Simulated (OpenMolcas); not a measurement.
# At³⁺: CASSCF and CASPT2 terms and fine-structure levels, part 2 of 4

Aim: the low terms and levels of At³⁺, with their order and spacing, then second-order correlation under several settings.

OpenMolcas 26.06; ANO-RCC-VTZP, DKH3, active space 4 electrons in 8 orbitals (6s 6p 7s 7p), orbitals: per spin and parity. The steps go on from the part before.

**10. CASPT2: IPEA 0.35, imaginary shift 0.3 (closed shells correlated: none)**

File a.inp:

```
>>> COPY JOB001 $Project.JobIph
&CASPT2
Multistate=3 1 2 3
Frozen=20 19
IPEA=0.35
Imaginary=0.3
MaxIter=60
WThr=0.0 0.3 0.05
PrWF=0.5
NoMix
>>> COPY JOB002 $Project.JobIph
&CASPT2
Multistate=6 1 2 3 4 5 6
Frozen=20 19
IPEA=0.35
Imaginary=0.3
MaxIter=60
WThr=0.0 0.3 0.05
PrWF=0.5
NoMix
>>> COPY JOB003 $Project.JobIph
&CASPT2
Multistate=1 1
Frozen=20 19
IPEA=0.35
Imaginary=0.3
MaxIter=60
WThr=0.0 0.3 0.05
PrWF=0.5
NoMix
>>> COPY JOB004 $Project.JobIph
&CASPT2
Multistate=8 1 2 3 4 5 6 7 8
Frozen=20 19
IPEA=0.35
Imaginary=0.3
MaxIter=60
WThr=0.0 0.3 0.05
PrWF=0.5
NoMix
>>> COPY JOB005 $Project.JobIph
&CASPT2
Multistate=8 1 2 3 4 5 6 7 8
Frozen=20 19
IPEA=0.35
Imaginary=0.3
MaxIter=60
WThr=0.0 0.3 0.05
PrWF=0.5
NoMix
```

Launch:

```
$ OMP_NUM_THREADS=1 MOLCAS_MEM=2252 MOLCAS_PROJECT=a pymolcas a.inp > a.log
```

The program printed:

```text
Orbital specifications:
      -----------------------

      Symmetry species                           1   2
                                                ag  au
      Frozen orbitals                           20  19
      Inactive orbitals                          0   0
      Active orbitals                            2   6
      Secondary orbitals                        29  17
      Deleted orbitals                           0   0
      Number of basis functions                 51  42
Type of calculation                        MS-CASPT2
      Fock operator                              state-specific
      IPEA shift                                 0.35
      Real shift                                 0.00
      Imaginary shift                            0.30
      The input orbitals will be transformed to quasi-canonical
Reference energy:      -22874.5340807793
      E2 (Non-variational):      -0.0322928322
      Shift correction:          -0.0006044830
      E2 (Variational):          -0.0328973152
      Total energy:          -22874.5669780945
      Residual norm:              0.0000004307
      Reference weight:           0.98659
      Contributions to the CASPT2 correlation energy
      Active & Virtual Only:         -0.0322928322
      One Inactive Excited:           0.0000000000
      Two Inactive Excited:           0.0000000000
Reference energy:      -22874.5340807793
      E2 (Non-variational):      -0.0322928183
      Shift correction:          -0.0006044818
      E2 (Variational):          -0.0328973001
      Total energy:          -22874.5669780794
      Residual norm:              0.0000004307
      Reference weight:           0.98659
      Contributions to the CASPT2 correlation energy
      Active & Virtual Only:         -0.0322928183
      One Inactive Excited:           0.0000000000
      Two Inactive Excited:           0.0000000000
::    CASPT2 Root  1     Total energy: -22874.56697809
::    CASPT2 Root  2     Total energy: -22874.56697808
::    CASPT2 Root  3     Total energy: -22874.56695055
::    MS-CASPT2 Root  1     Total energy: -22874.56697809
::    MS-CASPT2 Root  2     Total energy: -22874.56697808
::    MS-CASPT2 Root  3     Total energy: -22874.56695055
Orbital specifications:
      -----------------------

      Symmetry species                           1   2
                                                ag  au
      Frozen orbitals                           20  19
      Inactive orbitals                          0   0
      Active orbitals                            2   6
      Secondary orbitals                        29  17
      Deleted orbitals                           0   0
      Number of basis functions                 51  42
Type of calculation                        MS-CASPT2
      Fock operator                              state-specific
      IPEA shift                                 0.35
      Real shift                                 0.00
      Imaginary shift                            0.30
      The input orbitals will be transformed to quasi-canonical
Reference energy:      -22874.4822900721
      E2 (Non-variational):      -0.0439308885
      Shift correction:          -0.0012234172
      E2 (Variational):          -0.0451543057
      Total energy:          -22874.5274443778
      Residual norm:              0.0000003548
      Reference weight:           0.97850
      Contributions to the CASPT2 correlation energy
      Active & Virtual Only:         -0.0439308885
      One Inactive Excited:           0.0000000000
      Two Inactive Excited:           0.0000000000
Reference energy:      -22874.4822900711
      E2 (Non-variational):      -0.0436286108
      Shift correction:          -0.0011890402
      E2 (Variational):          -0.0448176509
      Total energy:          -22874.5271077221
      Residual norm:              0.0000003225
      Reference weight:           0.97885
      Contributions to the CASPT2 correlation energy
      Active & Virtual Only:         -0.0436286108
      One Inactive Excited:           0.0000000000
      Two Inactive Excited:           0.0000000000
::    CASPT2 Root  1     Total energy: -22874.52744438
::    CASPT2 Root  2     Total energy: -22874.52710772
::    CASPT2 Root  3     Total energy: -22874.52710778
::    CASPT2 Root  4     Total energy: -22874.52707891
::    CASPT2 Root  5     Total energy: -22874.52706989
::    CASPT2 Root  6     Total energy: -22874.46350593
::    MS-CASPT2 Root  1     Total energy: -22874.52744438
::    MS-CASPT2 Root  2     Total energy: -22874.52710779
::    MS-CASPT2 Root  3     Total energy: -22874.52710773
::    MS-CASPT2 Root  4     Total energy: -22874.52707891
::    MS-CASPT2 Root  5     Total energy: -22874.52706989
::    MS-CASPT2 Root  6     Total energy: -22874.46350592
Orbital specifications:
      -----------------------

      Symmetry species                           1   2
                                                ag  au
      Frozen orbitals                           20  19
      Inactive orbitals                          0   0
      Active orbitals                            2   6
      Secondary orbitals                        29  17
      Deleted orbitals                           0   0
      Number of basis functions                 51  42
Type of calculation                        SS-CASPT2
      Fock operator                              state-specific
      IPEA shift                                 0.35
      Real shift                                 0.00
      Imaginary shift                            0.30
      The input orbitals will be transformed to quasi-canonical
Reference energy:      -22874.1622215699
      E2 (Non-variational):      -0.0141952725
      Shift correction:          -0.0003094060
      E2 (Variational):          -0.0145046785
      Total energy:          -22874.1767262484
      Residual norm:              0.0000001283
      Reference weight:           0.99357
      Contributions to the CASPT2 correlation energy
      Active & Virtual Only:         -0.0141952725
      One Inactive Excited:           0.0000000000
      Two Inactive Excited:           0.0000000000
::    CASPT2 Root  1     Total energy: -22874.17672625
Orbital specifications:
      -----------------------

      Symmetry species                           1   2
                                                ag  au
      Frozen orbitals                           20  19
      Inactive orbitals                          0   0
      Active orbitals                            2   6
      Secondary orbitals                        29  17
      Deleted orbitals                           0   0
      Number of basis functions                 51  42
Type of calculation                        MS-CASPT2
      Fock operator                              state-specific
      IPEA shift                                 0.35
      Real shift                                 0.00
      Imaginary shift                            0.30
      The input orbitals will be transformed to quasi-canonical
Reference energy:      -22873.9943063888
      E2 (Non-variational):      -0.0552805622
      Shift correction:          -0.0101092356
      E2 (Variational):          -0.0653897978
      Total energy:          -22874.0596961866
      Residual norm:              0.0000001965
      Reference weight:           0.95649
      Contributions to the CASPT2 correlation energy
      Active & Virtual Only:         -0.0552805622
      One Inactive Excited:           0.0000000000
      Two Inactive Excited:           0.0000000000
Reference energy:      -22873.9943063888
      E2 (Non-variational):      -0.0555244363
      Shift correction:          -0.0103286224
      E2 (Variational):          -0.0658530586
      Total energy:          -22874.0601594475
      Residual norm:              0.0000002172
      Reference weight:           0.95641
      Contributions to the CASPT2 correlation energy
      Active & Virtual Only:         -0.0555244363
      One Inactive Excited:           0.0000000000
      Two Inactive Excited:           0.0000000000
::    CASPT2 Root  1     Total energy: -22874.05969619
::    CASPT2 Root  2     Total energy: -22874.06015945
::    CASPT2 Root  3     Total energy: -22874.06004240
::    CASPT2 Root  4     Total energy: -22874.05967832
::    CASPT2 Root  5     Total energy: -22874.05977644
::    CASPT2 Root  6     Total energy: -22873.99550589
::    CASPT2 Root  7     Total energy: -22873.99562891
::    CASPT2 Root  8     Total energy: -22873.99550828
::    MS-CASPT2 Root  1     Total energy: -22874.06021095
::    MS-CASPT2 Root  2     Total energy: -22874.06005319
::    MS-CASPT2 Root  3     Total energy: -22874.05975348
::    MS-CASPT2 Root  4     Total energy: -22874.05967280
::    MS-CASPT2 Root  5     Total energy: -22874.05966238
::    MS-CASPT2 Root  6     Total energy: -22873.99562891
::    MS-CASPT2 Root  7     Total energy: -22873.99550828
::    MS-CASPT2 Root  8     Total energy: -22873.99550589
Orbital specifications:
      -----------------------

      Symmetry species                           1   2
                                                ag  au
      Frozen orbitals                           20  19
      Inactive orbitals                          0   0
      Active orbitals                            2   6
      Secondary orbitals                        29  17
      Deleted orbitals                           0   0
      Number of basis functions                 51  42
Type of calculation                        MS-CASPT2
      Fock operator                              state-specific
      IPEA shift                                 0.35
      Real shift                                 0.00
      Imaginary shift                            0.30
      The input orbitals will be transformed to quasi-canonical
Reference energy:      -22873.8979379531
      E2 (Non-variational):      -0.0316690603
      Shift correction:          -0.0034167566
      E2 (Variational):          -0.0350858170
      Total energy:          -22873.9330237701
      Residual norm:              0.0000005906
      Reference weight:           0.98097
      Contributions to the CASPT2 correlation energy
      Active & Virtual Only:         -0.0316690603
      One Inactive Excited:           0.0000000000
      Two Inactive Excited:           0.0000000000
Reference energy:      -22873.8979379503
      E2 (Non-variational):      -0.0316690573
      Shift correction:          -0.0034167503
      E2 (Variational):          -0.0350858076
      Total energy:          -22873.9330237579
      Residual norm:              0.0000005906
      Reference weight:           0.98097
      Contributions to the CASPT2 correlation energy
      Active & Virtual Only:         -0.0316690573
      One Inactive Excited:           0.0000000000
      Two Inactive Excited:           0.0000000000
::    CASPT2 Root  1     Total energy: -22873.93302377
::    CASPT2 Root  2     Total energy: -22873.93302376
::    CASPT2 Root  3     Total energy: -22873.93300255
::    CASPT2 Root  4     Total energy: -22873.90481562
::    CASPT2 Root  5     Total energy: -22873.90527207
::    CASPT2 Root  6     Total energy: -22873.90534149
::    CASPT2 Root  7     Total energy: -22873.90516723
::    CASPT2 Root  8     Total energy: -22873.90514712
::    MS-CASPT2 Root  1     Total energy: -22873.93302377
::    MS-CASPT2 Root  2     Total energy: -22873.93302376
::    MS-CASPT2 Root  3     Total energy: -22873.93300255
::    MS-CASPT2 Root  4     Total energy: -22873.90534368
::    MS-CASPT2 Root  5     Total energy: -22873.90527496
::    MS-CASPT2 Root  6     Total energy: -22873.90516876
::    MS-CASPT2 Root  7     Total energy: -22873.90514669
::    MS-CASPT2 Root  8     Total energy: -22873.90480942
```

This run took 15 s in all on 1 thread of Intel Xeon Platinum 8488C (Sapphire Rapids), shared host.

SS-CASPT2: lowest energy less the reference's lowest, -0.0329 hartree; reference weights 0.946 to 0.994. These are the single-state energies of the run (the lines without MS-).

Spin-free terms, from the roots grouped by L:

```csv
configuration,term,E (eV),spread (cm-1)
6s² 6p²,³P,0.0000,6
6s² 6p²,¹D,1.083,82
6s² 6p²,¹S,2.815,0
6s 6p³,⁵S°,10.619,0
6s 6p³,³D°,13.799,106
6s 6p³,³P°,15.549,27
```

Levels with spin-orbit coupling, from the RASSI matrix with the averaged CASPT2 term energies on its diagonal:

```csv
Configuration,Term,J,E (eV),Leading %
6s² 6p²,³P,0,0.0000,81
6s² 6p²,³P,1,2.792,100
6s² 6p²,¹D,2,3.434,51
6s² 6p²,³P,2,6.722,51
6s² 6p²,¹S,0,8.400,81
6s 6p³,⁵S°,2,13.730,83
```

(Continued in part 3 of 4.)
